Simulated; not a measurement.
**CdPd: convergence with ecutrho ratio**

Input of the first run (ecutrho ratio 4); the others differ in this setting and in those tied to it:

Contents of input.yaml:

```yaml
crystal:
  lattice:
    - [3.0276, 0.0, 0.0]
    - [0.0, 3.0276, 0.0]
    - [0.0, 0.0, 3.631]
  atoms:
    - { symbol: Cd, position: [0.0, 0.0, 0.0] }
    - { symbol: Pd, position: [0.5, 0.5, 0.5] }
hamiltonian:
  xc: pbesol
  pseudopotentials: { kind: paw }
kpoints:
  mp_grid: { grid: [7, 7, 6] }
scf:
  occupations: { method: fermi_dirac, width: 0.1 }
output:
  forces: true
  stress: true
  eigenvalues: true
basis:
  ecutrho_ratio: 4
```

Potentials or basis: built-in PAW.

The run is started by

```console
$ dft run input.yaml --threads 2 --pin off --max-ram 5632MiB --backend cpu --events-out ev --progress --plain --runs-dir out
```

Hardware: 2 threads of Intel(R) Xeon(R) Processor @ 2.50GHz (Skylake/Cascade Lake), on a shared host.

```tsv
ecutrho ratio	energy less the tightest run, at zero smearing (meV/atom)	SCF cycles	CPU time (s)	peak memory (GiB)
4	0.00	6	3.9	0.33
5	0.00	6	4	0.33
6	0.00	6	4.1	0.34
8	0.00	6	4.3	0.35
10	0.00	6	4.2	0.36
12	0.00	6	4.5	0.37
```

Against the tightest run, the energy stays within 1 meV/atom from 4 on. The tightest run that finished is the yardstick and may itself not be fully converged.
